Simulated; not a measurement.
# B7I: what a guessed cell relaxes into

The task: take a trial cell of B7I to zero force and stress.

Computed with an electronic-structure code (DFT PBE, scalar-relativistic, plane waves, PAW, unless a step's input says otherwise).

### 1 The system as given

It takes space group Fm-3m (No. 225, cubic). Conventional cell: a = 7.232 Å, b = 7.232 Å, c = 7.232 Å, α = 90.00°, β = 90.00°, γ = 90.00°. B (site symmetry m-3m) has 12 B at 2.56 Å in its first shell of neighbours. B (site symmetry mmm) has 10 B at 2.56 Å and 2 I at 2.56 Å in its first shell of neighbours. I (site symmetry m-3m) has 12 B at 2.56 Å in its first shell of neighbours.

As a file:

```cif
data_structure
_symmetry_space_group_name_H-M 'P 1'
_symmetry_Int_Tables_number 1
_cell_length_a 5.1135
_cell_length_b 5.1135
_cell_length_c 5.1135
_cell_angle_alpha 60.000
_cell_angle_beta 60.000
_cell_angle_gamma 60.000
_cell_volume 94.55
loop_
_atom_site_label
_atom_site_type_symbol
_atom_site_fract_x
_atom_site_fract_y
_atom_site_fract_z
_atom_site_occupancy
B1 B 0.00000 0.00000 0.00000 1
B2 B 0.00000 0.50000 0.00000 1
B3 B 0.50000 0.00000 0.00000 1
B4 B 0.00000 0.50000 0.50000 1
B5 B 0.50000 0.00000 0.50000 1
B6 B 0.00000 0.00000 0.50000 1
B7 B 0.50000 0.50000 0.00000 1
I1 I 0.50000 0.50000 0.50000 1
```

Recipe of the guess: species swapped into a database cell of CuPt7 (Fm-3m, No. 225), with I on the Cu sites and B on the Pt sites. Lengths come from tabulated atomic sizes and are only a guess.

### 2 A first look at the guess

The input, input.yaml:

```yaml
crystal:
  lattice:
    - [0.0, 3.6158036, 3.6158036]
    - [3.6158036, 0.0, 3.6158036]
    - [3.6158036, 3.6158036, 0.0]
  atoms:
    - { symbol: B, position: [0.0, 0.0, 0.0] }
    - { symbol: B, position: [0.0, 0.5, 0.0] }
    - { symbol: B, position: [0.5, 0.0, 0.0] }
    - { symbol: B, position: [0.0, 0.5, 0.5] }
    - { symbol: B, position: [0.5, 0.0, 0.5] }
    - { symbol: B, position: [0.0, 0.0, 0.5] }
    - { symbol: B, position: [0.5, 0.5, 0.0] }
    - { symbol: I, position: [0.5, 0.5, 0.5] }
basis:
  ecutwfc: 420
kpoints:
  mp_grid: { grid: [4, 4, 4] }
hamiltonian:
  xc: pbe
scf:
  occupations: { method: gaussian, width: 0.1 }
  lower_state_search: "off"
output:
  forces: true
  stress: true
  eigenvalues: true
```

Launch:

```console
$ dft run input.yaml --threads 1 --pin off --max-ram 2560MiB --backend cpu --events-out ev --progress --plain --runs-dir out
```

Output, shortened:

```text
Warning: RAYON_NUM_THREADS=1 ignored (pool sized by the plan → 1); use --threads N
[...]
Pseudopotentials: kind: paw
Pseudopotential: B, paw, valence charge 3, recommended cutoff 420 eV (normal), B.paw
Pseudopotential: I, paw, valence charge 17, recommended cutoff 420 eV (normal), I.paw
Functional definition: PBE
[...]
Crystal: 8 atoms, lattice volume = 94.546 Å³
Basis set: ecut = 420 eV, 1837 PW (Γ), exchange–correlation on 72×72×72 points (8 copies of the dense FFT grid, shifted against one another)
Bands: 27, of which v1, the nominal top of the filled ones, is band 19 counted from 1 (18 counted from 0)
Symmetry: 48 space group operations
Space group: Fm-3m (ITA 225), of the structure as read, at distance tolerance 4.6e-5 Å
k-points: 8 of 64
[...]
SCF iter   1: F=—  HF=-8582.425646 eV  |F-HF|=—  |Δ(HF+E_count)|=         —  Δρ=3.77e-3  dr2=1.97e-2  ethr=1.77e-3  ⟨swp⟩=5.6  Hψ=1004  notcnv=0
[...]
SCF iter   6: F=-8582.419309 eV  HF=-8582.419309 eV  |F-HF|=2.79e-9  |Δ(HF+E_count)|=   9.29e-8  Δρ=7.83e-6  dr2=5.64e-8  ethr=2.63e-10  ⟨swp⟩=9.5  Hψ=978  notcnv=0
[...]
SCF converged after 6 iterations
Free energy (F): -8582.419309 eV
[...]
E sigma→0 (E₀):  -8582.402649 eV
Entropy (-TS):   -0.033320 eV (-4.165 meV/atom)
Fermi energy:    9.084296 eV
[...]
--- Forces (eV/Å), atoms counted from 1 ---
  atom   1  B     -0.00000000     0.00000000     0.00000000
  atom   2  B     -0.00000000     0.00000000     0.00000000
  atom   3  B     -0.00000000     0.00000000     0.00000000
  atom   4  B     -0.00000000    -0.00000000    -0.00000000
  atom   5  B     -0.00000000    -0.00000000    -0.00000000
  atom   6  B      0.00000000     0.00000000    -0.00000000
  atom   7  B      0.00000000    -0.00000000     0.00000000
  atom   8  I      0.00000000    -0.00000000     0.00000000
[...]
--- Stress (GPa, compression-positive) ---
      -13.632135       0.000000      -0.000000
        0.000000     -13.632135      -0.000000
        0.000000      -0.000000     -13.632135
  P = ⅓ Tr σ = -13.6321 GPa (-136.321 kbar)
--- Band table (eV; the first three rows and the last of 8) ---
  k-point 0: bands = ["-38.7262", "-38.7262", "-38.7232", "-38.7232", "-38.7232", "-7.5828", "-0.1598", "1.1328", "1.1328", "1.1328", "3.4910", "3.4910", "3.4910", "3.9131", "4.9968", "4.9968", "4.9968", "6.3630", "6.4327", "6.4327", "11.8368", "11.8368", "11.8368", "12.1759", "12.1759", [...]
[...]
```

It took 1 s on 1 thread of Intel Xeon Platinum 8488C (Sapphire Rapids), shared host; peak memory 0.39 GiB.

The probe gives pressure -13.6 GPa, largest force 0.00 eV/Å, gap on this mesh none (metal). A cheap, loose relaxation comes first.

### 3 Coarse relaxation

input.yaml, as its differences from that of step 2:

```diff
@@ -27 +27,6 @@
   eigenvalues: true
+relax:
+  adjacent_minimum: "off"
+  f_tol: 0.04
+  max_steps: 70
+  cell: { stress_tol: 0.4 }
```

Launch:

```console
$ dft run input.yaml --threads 1 --pin off --max-ram 2560MiB --backend cpu --events-out ev --progress --plain --runs-dir out
```

Output:

```text
Warning: RAYON_NUM_THREADS=1 ignored (pool sized by the plan → 1); use --threads N
Engine: dft, x86_64-unknown-linux-gnu
[... 4 set-up lines as earlier in the session ...]
  parameter kappa = 0.804
  parameter beta = 0.06672455060314922
  exchange = pbe_x(kappa = kappa, mu = beta*pi^2/3)
  correlation = pbe_c(beta = beta)
Crystal: 8 atoms, lattice volume = 94.546 Å³
Basis set: ecut = 420 eV, 1837 PW (Γ), exchange–correlation on 72×72×72 points (8 copies of the dense FFT grid, shifted against one another)
Bands: 27, of which v1, the nominal top of the filled ones, is band 19 counted from 1 (18 counted from 0)
[... 2 set-up lines as earlier in the session ...]
k-points: 8 of 64
Non-local potential: B, projectors of the file, l = 0: 2, l = 1: 2, l = 2: 1
Non-local potential: I, projectors of the file, l = 0: 2, l = 1: 2, l = 2: 2, l = 3: 2
PAW form: soft (Blöchl's): semilocal exchange-correlation on the pseudo side does not see the compensation charge
PAW one-centre angular grid: B, 110 points (default); XC on 64 Gauss nodes
PAW one-centre angular grid: I, 590 points (default); XC on 64 Gauss nodes
Initial density: superposition of atomic densities (neutral atoms: chi_scale 0, normalization atom), corrected by the library's trained network
Initial wavefunctions: pseudopotential atomic-orbital guess
Functional: x = pbe(κ = 0.804, μ = 0.2195149727645171), c = pbe(β = 0.06672455060314922)
SCF iter   1: F=—  HF=-8582.425620 eV  |F-HF|=—  |Δ(HF+E_count)|=         —  Δρ=3.77e-3  dr2=1.98e-2  ethr=1.77e-3  ⟨swp⟩=5.6  Hψ=1006  notcnv=0
preconditioner: auto → Kerker (q_TF=auto, 2.344 Å⁻¹)  [metal: Δε(μ)=0.077 eV  Ē_g=7.854 eV  σ=0.100 eV  W_gap=0.39  n_scr=14 (ndim 8)  ℏωp=20.2 eV  f_vac=0.000  D(μ)=7.11/eV (n_scr^D=64)]
SCF iter   2: F=—  HF=-8582.420931 eV  |F-HF|=—  |Δ(HF+E_count)|=   4.69e-3  Δρ=2.18e-3  dr2=5.85e-3  ethr=5.21e-5  ⟨swp⟩=1.4  Hψ=299  notcnv=0
SCF iter   3: F=—  HF=-8582.419327 eV  |F-HF|=—  |Δ(HF+E_count)|=   1.60e-3  Δρ=3.28e-4  dr2=1.02e-4  ethr=1.54e-5  ⟨swp⟩=2.0  Hψ=312  notcnv=0
SCF iter   4: F=—  HF=-8582.419295 eV  |F-HF|=—  |Δ(HF+E_count)|=   3.20e-5  Δρ=1.23e-4  dr2=1.74e-5  ethr=2.68e-7  ⟨swp⟩=2.0  Hψ=257  notcnv=0
SCF iter   5: F=—  HF=-8582.419309 eV  |F-HF|=—  |Δ(HF+E_count)|=   1.41e-5  Δρ=2.84e-5  dr2=9.38e-7  ethr=4.59e-8  ⟨swp⟩=2.4  Hψ=304  notcnv=0
SCF iter   6: F=-8582.419309 eV  HF=-8582.419309 eV  |F-HF|=3.00e-9  |Δ(HF+E_count)|=   9.67e-8  Δρ=7.83e-6  dr2=5.62e-8  ethr=2.63e-10  ⟨swp⟩=9.4  Hψ=998  notcnv=0
SCF 1 converged in 6 iterations: F = -8582.419309 eV  dr2 = 5.62e-8
relax step   1: F+E_penalty+E_count = -8582.41930874 eV  Δ(F+E_penalty+E_count) = +0.000e0 eV  max|allowed force component| = 2.038e-28 eV/Å  Δτ_max = 0.0000 Å  P = -13.632 GPa  Ω = 94.546 Å³  (6 SCF iters, dr2 threshold 1.00e-7 eV, accepted)
Crystal: 8 atoms, lattice volume = 81.382 Å³
Basis set: ecut = 420 eV, 1639 PW (Γ), exchange–correlation on 72×72×72 points (8 copies of the dense FFT grid, shifted against one another)
Initial density: handed on by an earlier stage of this run
Initial wavefunctions: those handed on with the density
iter 1 solved again at ethr=5.84e-4 eV; its pass at ethr=3.10e-3 eV (dr2=2.22e-1 eV) is discarded
SCF iter   1: F=—  HF=-8583.297432 eV  |F-HF|=—  |Δ(HF+E_count)|=         —  Δρ=1.11e-2  dr2=2.28e-1  ethr=5.84e-4  ⟨swp⟩=1.1  Hψ=1317  notcnv=0
preconditioner: auto → Kerker (q_TF=auto, 2.403 Å⁻¹)  [metal: Δε(μ)=0.055 eV  Ē_g=8.689 eV  σ=0.100 eV  W_gap=0.30  n_scr=14 (ndim 8)  ℏωp=21.8 eV  f_vac=0.000  D(μ)=5.98/eV (n_scr^D=58)]
SCF iter   2: F=—  HF=-8583.241126 eV  |F-HF|=—  |Δ(HF+E_count)|=   5.63e-2  Δρ=5.85e-3  dr2=6.68e-2  ethr=5.84e-4  ⟨swp⟩=2.1  Hψ=276  notcnv=0
SCF iter   3: F=—  HF=-8583.219286 eV  |F-HF|=—  |Δ(HF+E_count)|=   2.18e-2  Δρ=7.49e-4  dr2=5.50e-4  ethr=1.76e-4  ⟨swp⟩=2.0  Hψ=367  notcnv=0
SCF iter   4: F=—  HF=-8583.219294 eV  |F-HF|=—  |Δ(HF+E_count)|=   7.80e-6  Δρ=2.54e-4  dr2=4.13e-5  ethr=1.45e-6  ⟨swp⟩=2.0  Hψ=356  notcnv=0
SCF iter   5: F=—  HF=-8583.219302 eV  |F-HF|=—  |Δ(HF+E_count)|=   8.34e-6  Δρ=5.12e-5  dr2=2.29e-6  ethr=1.09e-7  ⟨swp⟩=2.8  Hψ=338  notcnv=0
SCF iter   6: F=-8583.219302 eV  HF=-8583.219302 eV  |F-HF|=3.39e-8  |Δ(HF+E_count)|=   5.29e-7  Δρ=9.02e-6  dr2=9.08e-8  ethr=2.11e-9  ⟨swp⟩=7.1  Hψ=1052  notcnv=0
SCF 2 converged in 6 iterations: F = -8583.219302 eV  dr2 = 9.08e-8
relax step   2: F+E_penalty+E_count = -8583.21930158 eV  Δ(F+E_penalty+E_count) = -8.000e-1 eV  max|allowed force component| = 2.548e-29 eV/Å  Δτ_max = 0.0000 Å  P = -4.041 GPa  Ω = 81.382 Å³  energy of the carried Pulay correction = +9.076e-3 eV  (6 SCF iters, dr2 threshold 8.00e-7 eV, accepted)
Crystal: 8 atoms, lattice volume = 76.881 Å³
Basis set: ecut = 420 eV, 1459 PW (Γ), exchange–correlation on 72×72×72 points (8 copies of the dense FFT grid, shifted against one another)
iter 1 solved again at ethr=7.16e-5 eV; its pass at ethr=3.10e-3 eV (dr2=2.72e-2 eV) is discarded
SCF iter   1: F=—  HF=-8583.261916 eV  |F-HF|=—  |Δ(HF+E_count)|=         —  Δρ=4.21e-3  dr2=2.87e-2  ethr=7.16e-5  ⟨swp⟩=1.1  Hψ=1270  notcnv=0
preconditioner: auto → Kerker (q_TF=auto, 2.426 Å⁻¹)  [metal: Δε(μ)=0.040 eV  Ē_g=9.075 eV  σ=0.100 eV  W_gap=0.22  n_scr=14 (ndim 8)  ℏωp=22.4 eV  f_vac=0.000  D(μ)=6.76/eV (n_scr^D=64)]
SCF iter   2: F=—  HF=-8583.254731 eV  |F-HF|=—  |Δ(HF+E_count)|=   7.19e-3  Δρ=2.27e-3  dr2=8.63e-3  ethr=7.16e-5  ⟨swp⟩=1.5  Hψ=253  notcnv=0
SCF iter   3: F=—  HF=-8583.251892 eV  |F-HF|=—  |Δ(HF+E_count)|=   2.84e-3  Δρ=2.61e-4  dr2=5.73e-5  ethr=2.27e-5  ⟨swp⟩=2.0  Hψ=315  notcnv=0
SCF iter   4: F=—  HF=-8583.251890 eV  |F-HF|=—  |Δ(HF+E_count)|=   1.69e-6  Δρ=8.30e-5  dr2=4.01e-6  ethr=1.51e-7  ⟨swp⟩=2.0  Hψ=370  notcnv=0
SCF iter   5: F=-8583.251891 eV  HF=-8583.251891 eV  |F-HF|=9.31e-8  |Δ(HF+E_count)|=   8.14e-7  Δρ=1.72e-5  dr2=2.09e-7  ethr=2.11e-9  ⟨swp⟩=6.5  Hψ=978  notcnv=0
SCF 3 converged in 5 iterations: F = -8583.251891 eV  dr2 = 2.09e-7
relax step   3: F+E_penalty+E_count = -8583.25189078 eV  Δ(F+E_penalty+E_count) = -3.259e-2 eV  max|allowed force component| = 3.841e-29 eV/Å  Δτ_max = 0.0000 Å  P = +2.194 GPa  Ω = 76.881 Å³  energy of the carried Pulay correction = +1.250e-2 eV  (5 SCF iters, dr2 threshold 8.00e-7 eV, accepted)
Crystal: 8 atoms, lattice volume = 78.407 Å³
Basis set: ecut = 420 eV, 1471 PW (Γ), exchange–correlation on 72×72×72 points (8 copies of the dense FFT grid, shifted against one another)
iter 1 solved again at ethr=9.13e-6 eV; its pass at ethr=3.10e-3 eV (dr2=3.47e-3 eV) is discarded
SCF iter   1: F=—  HF=-8583.262133 eV  |F-HF|=—  |Δ(HF+E_count)|=         —  Δρ=1.53e-3  dr2=3.75e-3  ethr=9.13e-6  ⟨swp⟩=1.5  Hψ=1245  notcnv=0
preconditioner: auto → none  [insulator: Δε(μ)=0.176 eV  Ē_g=9.023 eV  σ=0.100 eV  W_gap=0.50  n_scr=14 (ndim 8)  ℏωp=22.2 eV  f_vac=0.000  D(μ)=6.41/eV (n_scr^D=64)  ε∞_Penn≈7.0]
SCF iter   2: F=—  HF=-8583.260909 eV  |F-HF|=—  |Δ(HF+E_count)|=   1.22e-3  Δρ=5.01e-4  dr2=1.92e-4  ethr=9.13e-6  ⟨swp⟩=2.0  Hψ=309  notcnv=0
SCF iter   3: F=—  HF=-8583.260839 eV  |F-HF|=—  |Δ(HF+E_count)|=   6.94e-5  Δρ=1.18e-4  dr2=9.60e-6  ethr=5.06e-7  ⟨swp⟩=2.1  Hψ=364  notcnv=0
iter 4 did not close the SCF: its close was put off for the readings that it lacked (scf_convergence_deferred on its scf_iter line)
SCF iter   4: F=-8583.260837 eV  HF=-8583.260837 eV  |F-HF|=9.86e-9  |Δ(HF+E_count)|=   2.05e-6  Δρ=2.62e-5  dr2=3.48e-7  ethr=2.53e-8  ⟨swp⟩=2.0  Hψ=309  notcnv=0
iter 5 did not close the SCF: its close was put off for the readings that it lacked (scf_convergence_deferred on its scf_iter line)
SCF iter   5: F=-8583.260837 eV  HF=-8583.260837 eV  |F-HF|=9.91e-9  |Δ(HF+E_count)|=   7.18e-8  Δρ=5.46e-6  dr2=2.43e-8  ethr=9.17e-10  ⟨swp⟩=2.0  Hψ=331  notcnv=0
SCF iter   6: F=-8583.260837 eV  HF=-8583.260837 eV  |F-HF|=6.00e-11  |Δ(HF+E_count)|=  5.35e-10  Δρ=6.07e-7  dr2=1.41e-10  ethr=6.39e-11  ⟨swp⟩=2.4  Hψ=771  notcnv=0
SCF 4 converged in 6 iterations: F = -8583.260837 eV  dr2 = 1.41e-10
relax step   4: F+E_penalty+E_count = -8583.26083746 eV  Δ(F+E_penalty+E_count) = -8.947e-3 eV  max|allowed force component| = 3.300e-29 eV/Å  Δτ_max = 0.0000 Å  P = -0.058 GPa  Ω = 78.407 Å³  energy of the carried Pulay correction = +1.132e-2 eV  (6 SCF iters, dr2 threshold 8.00e-7 eV, accepted)
Initial wavefunctions: pseudopotential atomic-orbital guess (no wavefunctions were taken with the density)
iter 1 solved again at ethr=2.18e-7 eV; its pass at ethr=3.10e-3 eV (dr2=8.27e-5 eV) is discarded
SCF iter   1: F=—  HF=-8583.253113 eV  |F-HF|=—  |Δ(HF+E_count)|=         —  Δρ=2.26e-4  dr2=4.26e-6  ethr=2.18e-7  ⟨swp⟩=2.9  Hψ=1487  notcnv=0
preconditioner: auto → Kerker (q_TF=auto, 2.418 Å⁻¹)  [metal: Δε(μ)=0.025 eV  Ē_g=8.971 eV  σ=0.100 eV  W_gap=0.14  n_scr=14 (ndim 8)  ℏωp=22.2 eV  f_vac=0.000  D(μ)=6.39/eV (n_scr^D=64)]
SCF iter   2: F=—  HF=-8583.253139 eV  |F-HF|=—  |Δ(HF+E_count)|=   2.51e-5  Δρ=1.20e-4  dr2=1.19e-6  ethr=1.12e-8  ⟨swp⟩=2.9  Hψ=366  notcnv=0
SCF iter   3: F=—  HF=-8583.253147 eV  |F-HF|=—  |Δ(HF+E_count)|=   8.45e-6  Δρ=1.35e-5  dr2=3.10e-8  ethr=3.13e-9  ⟨swp⟩=2.0  Hψ=332  notcnv=0
SCF iter   4: F=-8583.253147 eV  HF=-8583.253147 eV  |F-HF|=1.07e-10  |Δ(HF+E_count)|=   8.35e-8  Δρ=1.16e-6  dr2=5.49e-10  ethr=1.35e-11  ⟨swp⟩=5.9  Hψ=826  notcnv=0
SCF 5 converged in 4 iterations: F = -8583.253147 eV  dr2 = 5.49e-10
relax step   5: F+E_penalty+E_count = -8583.25314705 eV  Δ(F+E_penalty+E_count) = +7.690e-3 eV  max|allowed force component| = 5.119e-29 eV/Å  Δτ_max = 0.0000 Å  P = -0.137 GPa  Ω = 78.407 Å³  stress off target by 1.37e-1 GPa  SCF on the basis re-selected at this cell (its energy is not comparable with the rows above)  (4 SCF iters)
basis re-selected at this cell: Δ(F+E_penalty+E_count) = +7.690e-3 eV, ΔP = -0.079 GPa vs the last step (what re-selecting the basis moved, of the pressure what is left beyond the Pulay correction that the steps carried, after the strain that the cell walked since its last selection, with what the two solves' SCF thresholds leave and, on support functions, any second-order correction that the steps lacked; it is no measure of the basis error at this ecutwfc). This SCF's stress stands 1.37e-1 GPa from its target on what of the cell is left free (relax.cell.stress_tol is 4.00e-1 GPa) and its largest allowed force component is 5.12e-29 eV/Å (relax.f_tol is 4.00e-2 eV/Å): within both
SCF converged after 4 iterations
Free energy (F): -8583.253147 eV
Harris-Foulkes:  -8583.253147 eV  (|F-HF|=1.07e-10)
Internal energy: -8583.221180 eV  (E = F + TS)
E sigma→0 (E₀):  -8583.237164 eV
Entropy (-TS):   -0.031967 eV (-3.996 meV/atom)
Fermi energy:    12.039277 eV
--- Per-component energies (eV) ---
  E_band       = -218.370501
  E_kinetic    = 477.425183
  E_local      = -1894.763001  (includes V_loc(G=0)·N_el)
  E_nonlocal   = 3.306968
  E_hartree    = 1002.554996
  E_xc         = -342.540867
  E_vxc        = -382.474680  (∫ρ·V_xc dr)
  E_paw        = -5361.041045  (= ΣΔE_a)
  E_vpaw       = -426.975024  (= ΣTr[D̂ρ^β])
  E_aug_tail   = 0.000089  (compensation charges beyond the density's cutoff)
  E_ewald      = -2468.163504
  E_smearing   = -0.031967  (= −TS)
  E_closure    = -0.000000  (closes the sum)
  Σ components = -8583.253147   (vs F -8583.253147, Δ=0.00e0)
--- Forces (eV/Å), atoms counted from 1 ---
  atom   1  B     -0.00000000     0.00000000     0.00000000
  atom   2  B      0.00000000     0.00000000     0.00000000
  atom   3  B     -0.00000000     0.00000000     0.00000000
  atom   4  B      0.00000000    -0.00000000     0.00000000
  atom   5  B      0.00000000    -0.00000000    -0.00000000
  atom   6  B     -0.00000000     0.00000000     0.00000000
  atom   7  B      0.00000000    -0.00000000     0.00000000
  atom   8  I      0.00000000    -0.00000000    -0.00000000
  max |Σ_I F_I| component: 6.17e-29 eV/Å
--- Stress (GPa, compression-positive) ---
       -0.137160      -0.000000       0.000000
       -0.000000      -0.137160      -0.000000
        0.000000      -0.000000      -0.137160
  P = ⅓ Tr σ = -0.1372 GPa (-1.372 kbar)
--- Band table (eV; the first three rows and the last of 8) ---
  k-point 0: bands = ["-36.4139", "-36.4139", "-36.4128", "-36.4128", "-36.4128", "-6.3830", "2.1379", "2.4663", "2.4663", "2.4663", "5.3879", "5.7805", "5.7805", "5.7805", "6.6689", "6.6689", "6.6689", "9.2234", "9.2234", "9.3635", "14.6541", "14.6541", "14.6541", "15.4790", "15.4790", "15.4790", "19.3613"]
  k-point 1: bands = ["-36.4140", "-36.4140", "-36.4128", "-36.4128", "-36.4128", "-6.1211", "-0.1040", "2.3135", "2.3135", "3.1994", "5.4206", "5.4222", "5.4222", "5.8096", "7.0446", "7.0446", "9.2692", "11.1709", "11.1709", "11.3804", "12.7049", "12.7049", "12.9146", "15.0456", "15.7810", "15.7810", "18.0905"]
  k-point 2: bands = ["-36.4140", "-36.4140", "-36.4129", "-36.4129", "-36.4129", "-5.7928", "-1.2561", "2.2065", "2.2065", "2.7630", "4.8565", "4.8565", "4.9942", "8.6853", "9.1885", "9.4026", "9.4026", "9.5253", "9.5253", "13.8303", "14.2564", "14.4442", "14.4442", "14.8514", "14.8514", "15.2185", "15.2448"]
  k-point 7: bands = ["-36.4140", "-36.4140", "-36.4129", "-36.4129", "-36.4129", "-5.5922", "-0.1721", "-0.1721", "0.3172", "4.2281", "5.2515", "5.5162", "5.5162", "9.2831", "9.2831", "9.5897", "10.7903", "10.7923", "11.8664", "12.0385", "12.0385", "14.5479", "14.6066", "14.6066", "15.4098", "15.6141", "15.6257"]
--- Relaxed structure (4 steps of the walk, 4 accepted, 1 SCFs on fresh bases) ---
  F+E_penalty+E_count = -8583.25314705 eV   max|allowed force component| = 5.119e-29 eV/Å   (the final SCF, on the basis selected at the relaxed cell)
  cell:  # Å, volume = 78.4068 Å³
    - [-1.719688061102262e-34, 3.3970963912225804, 3.3970963912225804]
    - [3.3970963912225804, -1.0891357720314324e-33, 3.3970963912225804]
    - [3.3970963912225804, 3.3970963912225804, -5.60490923618515e-34]
  atoms:
    - { symbol: B, position: [6.791189319833741e-34, -7.967441064772297e-34, -3.9171402449367805e-34] }
    - { symbol: B, position: [0.0, 0.5, 0.0] }
    - { symbol: B, position: [0.5, 0.0, 0.0] }
    - { symbol: B, position: [0.0, 0.5, 0.5] }
    - { symbol: B, position: [0.5, 0.0, 0.5] }
    - { symbol: B, position: [-2.4092926232521228e-36, -2.4092926232521228e-36, 0.5] }
    - { symbol: B, position: [0.5, 0.5, 0.0] }
    - { symbol: I, position: [0.5, 0.5, 0.5] }
```

It took 5.1 s on 1 thread of Intel Xeon Platinum 8488C (Sapphire Rapids), shared host; peak memory 0.39 GiB.

Step by step:

```
step  energy from step 1 (eV/cell)  largest force component (eV/Å)  pressure (GPa)  volume (Å³)
   1                        0.0000                          0.0000          -13.63        94.55
   2                       -0.8000                          0.0000           -4.04        81.38
   3                       -0.8326                          0.0000            2.19        76.88
   4                       -0.8415                          0.0000           -0.06        78.41
   5                       -0.8338                          0.0000           -0.14        78.41
```

Step 1 is the start. Step 5 repeats the geometry before it on a plane-wave basis chosen anew for that cell, so its energy need not be comparable with the rows above.

Lengths and angles in the start's conventional setting:

|  | before | after | change |
| --- | --- | --- | --- |
| a (Å) | 7.232 | 6.794 | -6.0 % |
| b (Å) | 7.232 | 6.794 | -6.0 % |
| c (Å) | 7.232 | 6.794 | -6.0 % |
| volume (Å³/atom) | 11.82 | 9.80 | -17.1 % |
| shortest distance (Å) | 2.557 | 2.402 | -6.0 % |
| space group (0.01 Å) | Fm-3m | Fm-3m | same |

Forces and stress were held to the start's 48 operations: a distortion of lower symmetry was not tested.

(Part 1 of 2 ends here.)
